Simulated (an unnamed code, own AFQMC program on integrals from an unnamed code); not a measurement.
# The gold atom (doublet): AFQMC on the coupled-cluster ladder, def2-TZVP

How near does AFQMC come to the top of the ladder for the gold atom (doublet)?

The runs use the unnamed code, Gaussian basis, and an in-house AFQMC program on its integrals; all values are calculated; def2-TZVP, frozen cores.

To be run: PBE (unrestricted); CCSD(T) on UHF; r2SCAN (unrestricted); PBE0 (unrestricted); B3LYP (unrestricted); CCSDT(Q) on UHF; wB97M-V (unrestricted); B2PLYP (unrestricted); Phaseless AFQMC, CISD trial on UHF; Phaseless AFQMC, single-determinant trial on UHF; Free-projection AFQMC, CISD trial on UHF.

## 1. The atom

A free atom, in its lowest state of this spin that the program finds. No spin-orbit coupling is included. Elements past krypton take def2 core potentials.

1 atom, charge 0, spin multiplicity 2.

## 2. PBE (unrestricted)

Input file in.yaml:

```yaml
crystal:
  periodic: [false, false, false]
  atoms:
    - {symbol: Au, position_ang: [0.000000, 0.000000, 0.000000]}
basis:
  gaussian: {orbitals: def2-TZVP}
magnetization: {spin_polarized: true, initial_magnetization: 1}
hamiltonian: {xc: {name: PBE}}
output: {orbitals: {seedname: orbitals}}
```

Started as:

```
dft run in.yaml --threads 1 --pin off --events-out ev --progress --plain --max-ram 5120MiB --backend cpu
```

Output:

```text
Functional definition: PBE
  name "PBE"
  cite "Perdew, Burke & Ernzerhof, Phys. Rev. Lett. 77, 3865 (1996) doi:10.1103/PhysRevLett.77.3865"
  parent pbe
  parameter kappa = 0.804
  parameter beta = 0.06672455060314922
  exchange = pbe_x(kappa = kappa, mu = beta*pi^2/3)
  correlation = pbe_c(beta = beta)
334 factors; their error is unknown
mean field evaluation 1: about -3692.9867 eV, gradient 1.6e1 eV
mean field evaluation 2: about -3686.0163 eV, gradient 4.2e1 eV
mean field evaluation 4: about -3693.8382 eV, gradient 5.6e-1 eV
mean field evaluation 8: about -3693.8369 eV, gradient 3.5e-4 eV
mean field evaluation 16: about -3692.0261 eV, gradient 3.9e-2 eV
mean field -3693.83693654 eV, -135.7460036453 hartree, gradient 3.6e-5 eV, S^2 0.751135; 3 other end points of the search recorded, 0 dependent functions left out
reference -3693.83697085 eV, -135.7460049060 hartree; 10, 9 occupied and 30, 31 virtual orbitals, 334 factors
Total energy: -3693.83697085 eV, -135.7460049060 hartree
```

It took 2.7 s on 1 thread of AMD EPYC 7R13 (Zen 3), shared host.

From the report: ⟨S²⟩ of the determinant 0.751 (pure doublet: 0.75).

## 3. CCSD(T) on UHF

Changes to in.yaml since step 2:

```diff
@@ -7,3 +7,2 @@
 magnetization: {spin_polarized: true, initial_magnetization: 1}
-hamiltonian: {xc: {name: PBE}}
-output: {orbitals: {seedname: orbitals}}
+correlation: {method: ccsd_t, electrons: outside_noble_gas, hamiltonian_folder: ham}
```

Started as:

```
dft run in.yaml --threads 1 --pin off --events-out ev --progress --plain --max-ram 15360MiB --backend cuda --devices 0, --max-vram 18GiB
```

Output, shortened:

```text
Functional definition: HF
  name "HF"
  cite "Fock, Z. Phys. 61, 126 (1930) doi:10.1007/BF01340294"
  parent pbe
[...]
250 factors; integrals over basis functions are off by at most 1.4e-4 eV
[...]
mean field -3667.81775276 eV, -134.7898162779 hartree, gradient 4.5e-6 eV, S^2 0.752753; 4 other end points of the search recorded, 0 dependent functions left out
determinant -3667.81775276 eV, -134.7898162779 hartree, with singles and doubles -3675.01784777 eV, -135.0544148888 hartree
determinant -3665.98382456 eV, -134.7224206595 hartree, with singles and doubles -3673.11681863 eV, -134.9845533567 hartree
determinant -3665.98269879 eV, -134.7223792884 hartree, with singles and doubles -3673.11636253 eV, -134.9845365951 hartree
4 core orbitals not correlated: weight in the atoms' cores, before any rotation towards them, 1.000 or more for the frozen orbitals, at most 0.000 for the correlated occupied ones
reference -3667.81775276 eV, -134.7898162779 hartree; 6, 5 occupied and 30, 31 virtual orbitals, 250 factors
second order -7.59250465 eV of doubles, -0.00000000 eV of singles
cycle   1  -7.18780610 eV  change   -9.4e-2 eV  update   2.0e-2
[...]
cycle   6  -7.20116371 eV  change    2.8e-6 eV  update   1.0e-5
perturbative correction -0.12417916 eV, -0.0045635001 hartree
Total energy: -3675.14309564 eV, -135.0590176633 hartree
```

It took 6 s on 1 × NVIDIA H100 80GB HBM3 with 1 thread of AMD EPYC 7R13 (Zen 3), shared host.

From the report: ⟨S²⟩ of the determinant 0.753 (pure doublet: 0.75); correlation -7.3253 eV; T1 0.014; largest double amplitude 0.03.

This run also writes the integrals to the folder ham.

## 4. r2SCAN (unrestricted)

Changes to in.yaml since step 3:

```diff
@@ -7,2 +7,2 @@
 magnetization: {spin_polarized: true, initial_magnetization: 1}
-correlation: {method: ccsd_t, electrons: outside_noble_gas, hamiltonian_folder: ham}
+hamiltonian: {xc: {name: r2SCAN}}
```

Started as:

```
dft run in.yaml --threads 1 --pin off --events-out ev --progress --plain --max-ram 5120MiB --backend cpu
```

Output:

```text
Functional definition: r2SCAN
  name "r2SCAN"
  cite "Furness, Kaplan, Ning, Perdew & Sun, J. Phys. Chem. Lett. 11, 8208 (2020) doi:10.1021/acs.jpclett.0c02405"
  cite "Furness, Kaplan, Ning, Perdew & Sun, J. Phys. Chem. Lett. 11, 9248 (2020) doi:10.1021/acs.jpclett.0c03077"
  parent r2scan
  parameter k0 = 0.174
  parameter k1 = 0.065
  parameter a1 = 4.9479
  exchange = r2scan_x(k0 = k0, k1 = k1, a1 = a1)
  correlation = r2scan_c
334 factors; their error is unknown
mean field evaluation 1: about -3693.2436 eV, gradient 1.7e1 eV
mean field evaluation 2: about -3692.0971 eV, gradient 2.6e1 eV
mean field evaluation 4: about -3694.1922 eV, gradient 8.5e-2 eV
mean field evaluation 8: about -3694.1891 eV, gradient 3.9e-4 eV
mean field evaluation 16: about -3694.1279 eV, gradient 4.2e0 eV
mean field -3694.18912321 eV, -135.7589462668 hartree, gradient 6.0e-6 eV, S^2 0.753113; 3 other end points of the search recorded, 0 dependent functions left out
reference -3694.18913727 eV, -135.7589467834 hartree; 10, 9 occupied and 30, 31 virtual orbitals, 334 factors
Total energy: -3694.18913727 eV, -135.7589467834 hartree
```

Run time: 3.6 s. Hardware: 1 thread of AMD EPYC 7R13 (Zen 3), shared host.

From the report: ⟨S²⟩ of the determinant 0.753 (pure doublet: 0.75).

## 5. PBE0 (unrestricted)

Changes to in.yaml since step 4:

```diff
@@ -7,2 +7,3 @@
 magnetization: {spin_polarized: true, initial_magnetization: 1}
-hamiltonian: {xc: {name: r2SCAN}}
+hamiltonian: {xc: {name: PBE0}}
+output: {orbitals: {seedname: orbitals}}
```

Same command.

Output:

```text
Functional definition: PBE0
  name "PBE0"
  cite "Adamo & Barone, J. Chem. Phys. 110, 6158 (1999) doi:10.1063/1.478522"
  cite "Perdew, Burke & Ernzerhof, Phys. Rev. Lett. 77, 3865 (1996) doi:10.1103/PhysRevLett.77.3865"
  parent pbe
  parameter a = 0.25
  parameter kappa = 0.804
  parameter beta = 0.06672455060314922
  exchange = (1 - a)*pbe_x(kappa = kappa, mu = beta*pi^2/3) + a*exact_x
  correlation = pbe_c(beta = beta)
250 factors; integrals over basis functions are off by at most 1.4e-4 eV
mean field evaluation 1: about -3691.7593 eV, gradient 1.6e1 eV
mean field evaluation 2: about -3691.2235 eV, gradient 2.2e1 eV
mean field evaluation 4: about -3692.6423 eV, gradient 3.6e-1 eV
mean field evaluation 8: about -3692.6474 eV, gradient 1.1e-2 eV
mean field -3692.64735292 eV, -135.7022872537 hartree, gradient 3.9e-5 eV, S^2 0.751331; 0 other end points of the search recorded, 0 dependent functions left out
reference -3692.64737838 eV, -135.7022881891 hartree; 10, 9 occupied and 30, 31 virtual orbitals, 250 factors
Total energy: -3692.64737838 eV, -135.7022881891 hartree
```

Run time: 1.5 s. Hardware: 1 thread of AMD EPYC 7R13 (Zen 3), shared host.

From the report: ⟨S²⟩ of the determinant 0.751 (pure doublet: 0.75).

## 6. B3LYP (unrestricted)

Changes to in.yaml since step 5:

```diff
@@ -7,3 +7,2 @@
 magnetization: {spin_polarized: true, initial_magnetization: 1}
-hamiltonian: {xc: {name: PBE0}}
-output: {orbitals: {seedname: orbitals}}
+hamiltonian: {xc: {name: B3LYP}}
```

Launched as before.

Output, shortened:

```text
Functional definition: B3LYP
  name "B3LYP"
  cite "Stephens, Devlin, Chabalowski & Frisch, J. Phys. Chem. 98, 11623 (1994) doi:10.1021/j100096a001"
  cite "Becke, Phys. Rev. A 38, 3098 (1988) doi:10.1103/PhysRevA.38.3098"
  cite "Lee, Yang & Parr, Phys. Rev. B 37, 785 (1988) doi:10.1103/PhysRevB.37.785"
  cite "Vosko, Wilk & Nusair, Can. J. Phys. 58, 1200 (1980) doi:10.1139/p80-159"
[...]
250 factors; integrals over basis functions are off by at most 1.4e-4 eV
[...]
mean field -3694.23737416 eV, -135.7607194564 hartree, gradient 8.5e-5 eV, S^2 0.750630; 0 other end points of the search recorded, 0 dependent functions left out
reference -3694.23753149 eV, -135.7607252383 hartree; 10, 9 occupied and 30, 31 virtual orbitals, 250 factors
Total energy: -3694.23753149 eV, -135.7607252383 hartree
```

Run time: 1.6 s. Hardware: 1 thread of AMD EPYC 7R13 (Zen 3), shared host.

From the report: ⟨S²⟩ of the determinant 0.751 (pure doublet: 0.75).

## 7. CCSDT(Q) on UHF

Changes to in.yaml since step 6:

```diff
@@ -7,2 +7,2 @@
 magnetization: {spin_polarized: true, initial_magnetization: 1}
-hamiltonian: {xc: {name: B3LYP}}
+correlation: {method: ccsdt_q, electrons: outside_noble_gas}
```

Started as:

```
dft run in.yaml --threads 1 --pin off --events-out ev --progress --plain --max-ram 15360MiB --backend cuda --devices 0, --max-vram 18GiB
```

Output, shortened:

```text
Functional definition: HF
  name "HF"
  cite "Fock, Z. Phys. 61, 126 (1930) doi:10.1007/BF01340294"
  parent pbe
[...]
363 factors; integrals over basis functions are off by at most 1.9e-8 eV
[...]
mean field -3667.81775377 eV, -134.7898163150 hartree, gradient 4.5e-6 eV, S^2 0.752753; 4 other end points of the search recorded, 0 dependent functions left out
determinant -3667.81775377 eV, -134.7898163150 hartree, with singles and doubles -3675.01785550 eV, -135.0544151732 hartree
determinant -3665.98382473 eV, -134.7224206657 hartree, with singles and doubles -3673.11681615 eV, -134.9845532656 hartree
determinant -3665.98269895 eV, -134.7223792943 hartree, with singles and doubles -3673.11635967 eV, -134.9845364901 hartree
4 core orbitals not correlated: weight in the atoms' cores, before any rotation towards them, 1.000 or more for the frozen orbitals, at most 0.000 for the correlated occupied ones
reference -3667.81775377 eV, -134.7898163150 hartree; 6, 5 occupied and 30, 31 virtual orbitals, 363 factors
second order -7.59253830 eV of doubles, -0.00000000 eV of singles
cycle   1  -7.05337161 eV  change    5.4e-1 eV  update   6.6e-2
[...]
cycle  12  -7.32741272 eV  change    4.6e-7 eV  update   4.2e-7
perturbative correction -0.00805883 eV, -0.0002961565 hartree
Total energy: -3675.15322532 eV, -135.0593899222 hartree
```

Run time: 7.1 s. Hardware: 1 × NVIDIA H100 80GB HBM3 with 1 thread of AMD EPYC 7R13 (Zen 3), shared host.

From the report: ⟨S²⟩ of the determinant 0.753 (pure doublet: 0.75); correlation -7.3355 eV; T1 0.013; largest double amplitude 0.03.

## 8. wB97M-V (unrestricted)

Changes to in.yaml since step 7:

```diff
@@ -7,2 +7,3 @@
 magnetization: {spin_polarized: true, initial_magnetization: 1}
-correlation: {method: ccsdt_q, electrons: outside_noble_gas}
+hamiltonian: {xc: {name: wB97M-V}}
+output: {orbitals: {seedname: orbitals}}
```

Started as:

```
dft run in.yaml --threads 1 --pin off --events-out ev --progress --plain --max-ram 5120MiB --backend cpu
```

Output, shortened:

```text
Functional definition: wB97M-V
  name "wB97M-V"
  cite "Mardirossian & Head-Gordon, J. Chem. Phys. 144, 214110 (2016) doi:10.1063/1.4952647"
  cite "Becke, J. Chem. Phys. 107, 8554 (1997) doi:10.1063/1.475007"
  cite "Vydrov & Van Voorhis, J. Chem. Phys. 133, 244103 (2010) doi:10.1063/1.3521275"
  # Of w^i u^j: cxij and so on, Table III.
[...]
  gx(w, u) = 1 - cx + cx01*u + cx10*w
  gss(w, u) = css00 + css04*u^4 + css10*w + css20*w^2 + css43*w^4*u^3
  gos(w, u) = cos00 + cos10*w + (cos20 + cos21*u)*w^2 + (cos60 + cos61*u)*w^6
[...]
      + integral(e_c_pw_mod_opposite_spin*gos(b97_w_opposite, b97_u_opposite)) + vv10(b, c)
337 factors; their error is unknown
69 factors; integrals over basis functions are off by at most 2.4e-5 eV
[...]
mean field -3690.36034398 eV, -135.6182412251 hartree, gradient 5.5e-5 eV, S^2 0.750423; 0 other end points of the search recorded, 0 dependent functions left out
reference -3690.36037399 eV, -135.6182423282 hartree; 10, 9 occupied and 30, 31 virtual orbitals, 337 factors
Total energy: -3690.36037399 eV, -135.6182423282 hartree
```

Run time: 4.4 s. Hardware: 1 thread of AMD EPYC 7R13 (Zen 3), shared host.

From the report: ⟨S²⟩ of the determinant 0.750 (pure doublet: 0.75).

## 9. B2PLYP (unrestricted)

Changes to in.yaml since step 8:

```diff
@@ -7,3 +7,3 @@
 magnetization: {spin_polarized: true, initial_magnetization: 1}
-hamiltonian: {xc: {name: wB97M-V}}
-output: {orbitals: {seedname: orbitals}}
+hamiltonian: {xc: {name: B2PLYP}}
+correlation: {electrons: outside_noble_gas}
```

Same command.

Output, shortened:

```text
Functional definition: B2PLYP
  name "B2PLYP"
  cite "Grimme, J. Chem. Phys. 124, 034108 (2006) doi:10.1063/1.2148954"
  cite "Becke, Phys. Rev. A 38, 3098 (1988) doi:10.1103/PhysRevA.38.3098"
  cite "Lee, Yang & Parr, Phys. Rev. B 37, 785 (1988) doi:10.1103/PhysRevB.37.785"
[...]
250 factors; integrals over basis functions are off by at most 1.4e-4 eV
[...]
mean field -3684.06557655 eV, -135.3869127888 hartree, gradient 1.1e-6 eV, S^2 0.751049; 0 other end points of the search recorded, 0 dependent functions left out
4 core orbitals not correlated: weight in the atoms' cores, before any rotation towards them, 1.000 or more for the frozen orbitals, at most 0.000 for the correlated occupied ones
reference -3684.06567187 eV, -135.3869162916 hartree; 6, 5 occupied and 30, 31 virtual orbitals, 250 factors
second order -8.97582402 eV of doubles, -0.00000000 eV of singles
Total energy: -3686.48914435 eV, -135.4759772628 hartree
```

Wall time 1.7 s (1 thread of AMD EPYC 7R13 (Zen 3), shared host).

From the report: ⟨S²⟩ of the determinant 0.751 (pure doublet: 0.75).

## 10. Phaseless AFQMC, CISD trial on UHF

It reads the integrals that the CCSD(T) run on this determinant wrote.

Started as:

```
afqmc ham --method phaseless --trial cisd --walkers 4000 --populations 20 --least-time 60 --time-step 0.005 --steps-per-block 50 --equilibration-blocks 40 --max-blocks 4000 --target-error 0.00012 --factor-cut 1e-05 --start spin_pure --seed 3796 --release-times 0.24,0.5,1,1.5 --release-step 0.02 --release-every 3 --taylor-order 6
```

Output:

```text
orbitals 36  electrons 6 5  factors 250 of 250
reference energy -134.78981628 Eh
CCSD correlation -0.26463787 Eh in 7 cycles, weight of the determinant in the CISD state 0.9270
energy of the start -135.054368 Eh
 block  time / (1/Eh)  mean weight  energy / Eh
     1     0.250  1.0001  -135.052318
     2     0.500  1.0001  -135.055055
     3     0.750  0.9999  -135.056939
     4     1.000  1.0000  -135.057557
     5     1.250  1.0001  -135.058493
     6     1.500  1.0003  -135.058276
     7     1.750  1.0000  -135.058613
     8     2.000  1.0000  -135.058566
     9     2.250  1.0001  -135.058235
    10     2.500  1.0000  -135.059653
    11     2.750  1.0001  -135.059634
    13     3.250  0.9999  -135.058558
    15     3.750  1.0003  -135.058931
    17     4.250  1.0004  -135.059138
    19     4.750  0.9997  -135.058680
    21     5.250  1.0005  -135.059400
    23     5.750  0.9998  -135.059235
    25     6.250  1.0002  -135.058895
    27     6.750  0.9998  -135.059362
    29     7.250  1.0001  -135.060057
    31     7.750  0.9998  -135.059870
    33     8.250  1.0001  -135.059972
    35     8.750  0.9998  -135.059245
    37     9.250  0.9998  -135.058710
    39     9.750  1.0002  -135.058562
    41    10.250  1.0002  -135.059340
    43    10.750  0.9999  -135.059069
    45    11.250  0.9999  -135.059604
    47    11.750  0.9998  -135.059206
    49    12.250  1.0000  -135.059075
    51    12.750  1.0000  -135.059028
    53    13.250  0.9997  -135.058985
    55    13.750  1.0003  -135.060225
    57    14.250  1.0000  -135.058624
    59    14.750  0.9997  -135.059644
    61    15.250  1.0002  -135.058779
    63    15.750  1.0002  -135.058724
    65    16.250  1.0002  -135.059088
    67    16.750  0.9998  -135.060266
    69    17.250  1.0001  -135.059706
    71    17.750  1.0000  -135.059165
    73    18.250  1.0002  -135.059783
    75    18.750  0.9999  -135.059114
    77    19.250  1.0000  -135.059418
    79    19.750  0.9998  -135.058894
    81    20.250  1.0002  -135.058801
    83    20.750  0.9998  -135.058665
    85    21.250  1.0002  -135.059919
    87    21.750  1.0003  -135.059572
    89    22.250  1.0000  -135.059606
    91    22.750  0.9998  -135.059764
    93    23.250  1.0000  -135.059240
    95    23.750  1.0001  -135.059455
    97    24.250  1.0000  -135.058981
    99    24.750  1.0000  -135.059491
error from the spread of 20 populations
released: time / (1/Eh)  energy / Eh  error  mean overlap
  0.24  -135.059302  0.000077  1.0011
  0.50  -135.059381  0.000061  0.9998
  1.00  -135.059491  0.000074  1.0007
  1.50  -135.059299  0.000087  1.0000
energy -135.059363 +/- 0.000107 Eh
```

Energy -3675.1525 ± 0.0029 eV. Caveats: constraint bias not in the error.

## 11. Phaseless AFQMC, single-determinant trial on UHF

It reads the integrals that the CCSD(T) run on this determinant wrote.

Started as:

```
afqmc ham --method phaseless --trial hf --walkers 4000 --populations 20 --least-time 40 --time-step 0.005 --steps-per-block 20 --equilibration-blocks 160 --max-blocks 4000 --target-error 0.0006 --factor-cut 1e-05 --start spin_pure --seed 8328 --taylor-order 6
```

Output:

```text
orbitals 36  electrons 6 5  factors 250 of 250
reference energy -134.78981628 Eh
CCSD correlation -0.26463787 Eh in 7 cycles, weight of the determinant in the CISD state 0.9270
energy of the start -134.789875 Eh
 block  time / (1/Eh)  mean weight  energy / Eh
     1     0.100  1.0015  -134.879124
     2     0.200  1.0022  -134.933750
     3     0.300  1.0023  -134.971233
     4     0.400  1.0025  -134.997157
     5     0.500  1.0020  -135.014763
     6     0.600  1.0012  -135.024096
     7     0.700  1.0012  -135.035373
     8     0.800  1.0008  -135.039286
     9     0.900  1.0004  -135.040762
    10     1.000  1.0006  -135.050137
    15     1.500  0.9998  -135.053306
    22     2.200  1.0000  -135.053482
    29     2.900  1.0001  -135.062357
    36     3.600  1.0001  -135.061069
    43     4.300  0.9998  -135.063628
    50     5.000  1.0001  -135.063498
    57     5.700  1.0000  -135.063293
    64     6.400  0.9998  -135.060188
    71     7.100  1.0000  -135.062953
    78     7.800  0.9999  -135.058311
    85     8.500  1.0001  -135.058705
    92     9.200  1.0004  -135.061103
    99     9.900  1.0002  -135.065708
   106    10.600  1.0000  -135.056215
   113    11.300  0.9999  -135.053485
   120    12.000  1.0002  -135.072402
   127    12.700  1.0001  -135.059036
   134    13.400  1.0001  -135.062572
   141    14.100  1.0000  -135.058786
   148    14.800  1.0003  -135.050539
   155    15.500  1.0001  -135.054698
   162    16.200  1.0003  -135.056454
   169    16.900  0.9996  -135.060498
   176    17.600  0.9996  -135.062947
   183    18.300  1.0000  -135.064171
   190    19.000  0.9999  -135.063553
   197    19.700  1.0001  -135.058097
   204    20.400  0.9996  -135.057162
   211    21.100  0.9998  -135.061035
   218    21.800  0.9998  -135.064707
   225    22.500  1.0001  -135.059565
   232    23.200  0.9999  -135.050822
   239    23.900  1.0002  -135.056343
   246    24.600  0.9997  -135.059759
   253    25.300  1.0000  -135.059595
   260    26.000  1.0002  -135.062145
   267    26.700  1.0003  -135.063160
   274    27.400  0.9998  -135.063520
error from the spread of 20 populations
energy -135.059737 +/- 0.000845 Eh
```

Energy -3675.1627 ± 0.0230 eV. Caveats: constraint bias not in the error.

## 12. Free-projection AFQMC, CISD trial on UHF

It reads the integrals that the CCSD(T) run on this determinant wrote.

Started as:

```
afqmc ham --method free --trial cisd --walkers 4000 --time-step 0.03 --max-blocks 4000 --target-error 0.00024 --factor-cut 1e-05 --seed 515 --times 0,0.21,0.42,0.81,1.2,1.8,2.4,3 --taylor-order 8
```

Output:

```text
orbitals 36  electrons 6 5  factors 250 of 250
reference energy -134.78981628 Eh
CCSD correlation -0.26463787 Eh in 7 cycles, weight of the determinant in the CISD state 0.9270
repeat  energy at the last time / Eh  error
    10  -135.059471  0.000097
    20  -135.059390  0.000075
    30  -135.059454  0.000075
time / (1/Eh)  energy / Eh  error  mean overlap
  0.00  -135.054392  0.000034  1.0784
  0.21  -135.057161  0.000043  1.0786
  0.42  -135.058134  0.000041  1.0788
  0.81  -135.058878  0.000048  1.0788
  1.20  -135.059248  0.000045  1.0761
  1.80  -135.059414  0.000063  1.0751
  2.40  -135.059298  0.000066  1.0767
  3.00  -135.059456  0.000073  1.0740
energy -135.059456 +/- 0.000073 Eh
```

Energy -3675.1550 ± 0.0020 eV. Caveats: remainder of the start not in the error.

## 13. All levels side by side

On the UHF determinant, counted from CCSDT(Q) (a yardstick, not exact):

| level | energy (eV) | from CCSDT(Q) (meV) | statistical error (meV) |
| --- | --- | --- | --- |
| HF | -3667.8178 | +7335.5 |  |
| MP2 | -3675.4103 | -257.0 |  |
| CCSD | -3675.0189 | +134.3 |  |
| CCSD(T) | -3675.1431 | +10.1 |  |
| CCSDT(Q) | -3675.1532 | 0.0 |  |
| Phaseless AFQMC, CISD trial, step 0.005, 4000 walkers | -3675.1525 | +0.7 | 2.9 |
| Phaseless AFQMC, single-determinant trial, step 0.005, 4000 walkers | -3675.1627 | -9.4 | 23.0 |
| Free-projection AFQMC, CISD trial, step 0.03, 4000 walkers | -3675.1550 | -1.8 | 2.0 |

The functionals' totals stand on their own zeros and serve differences with other points: PBE -3693.837 eV; r2SCAN -3694.189 eV; PBE0 -3692.647 eV; B3LYP -3694.238 eV; wB97M-V -3690.360 eV; B2PLYP -3686.489 eV.

## 14. What came out

| quantity | value |
| --- | --- |
| CCSD(T) on UHF from CCSDT(Q) | +10.1 meV |
| Phaseless AFQMC, CISD trial on UHF from CCSDT(Q) | +0.7 ± 2.9 meV |
| Phaseless AFQMC, single-determinant trial on UHF from CCSDT(Q) | -9.4 ± 23.0 meV |
| Free-projection AFQMC, CISD trial on UHF from CCSDT(Q) | -1.8 ± 2.0 meV |

In words: On UHF the phaseless walk with the CISD trial lies +0.7 meV from CCSDT(Q), within three error bars. Free projection has no constraint; at the last time it gives -1.8 ± 2.0 meV, and from a start that isn't spin pure other spins can mix in. Error bars are statistical and leave out the constraint, the time step and what remains of the start. Au carries a core potential, and spin-orbit coupling is left out.
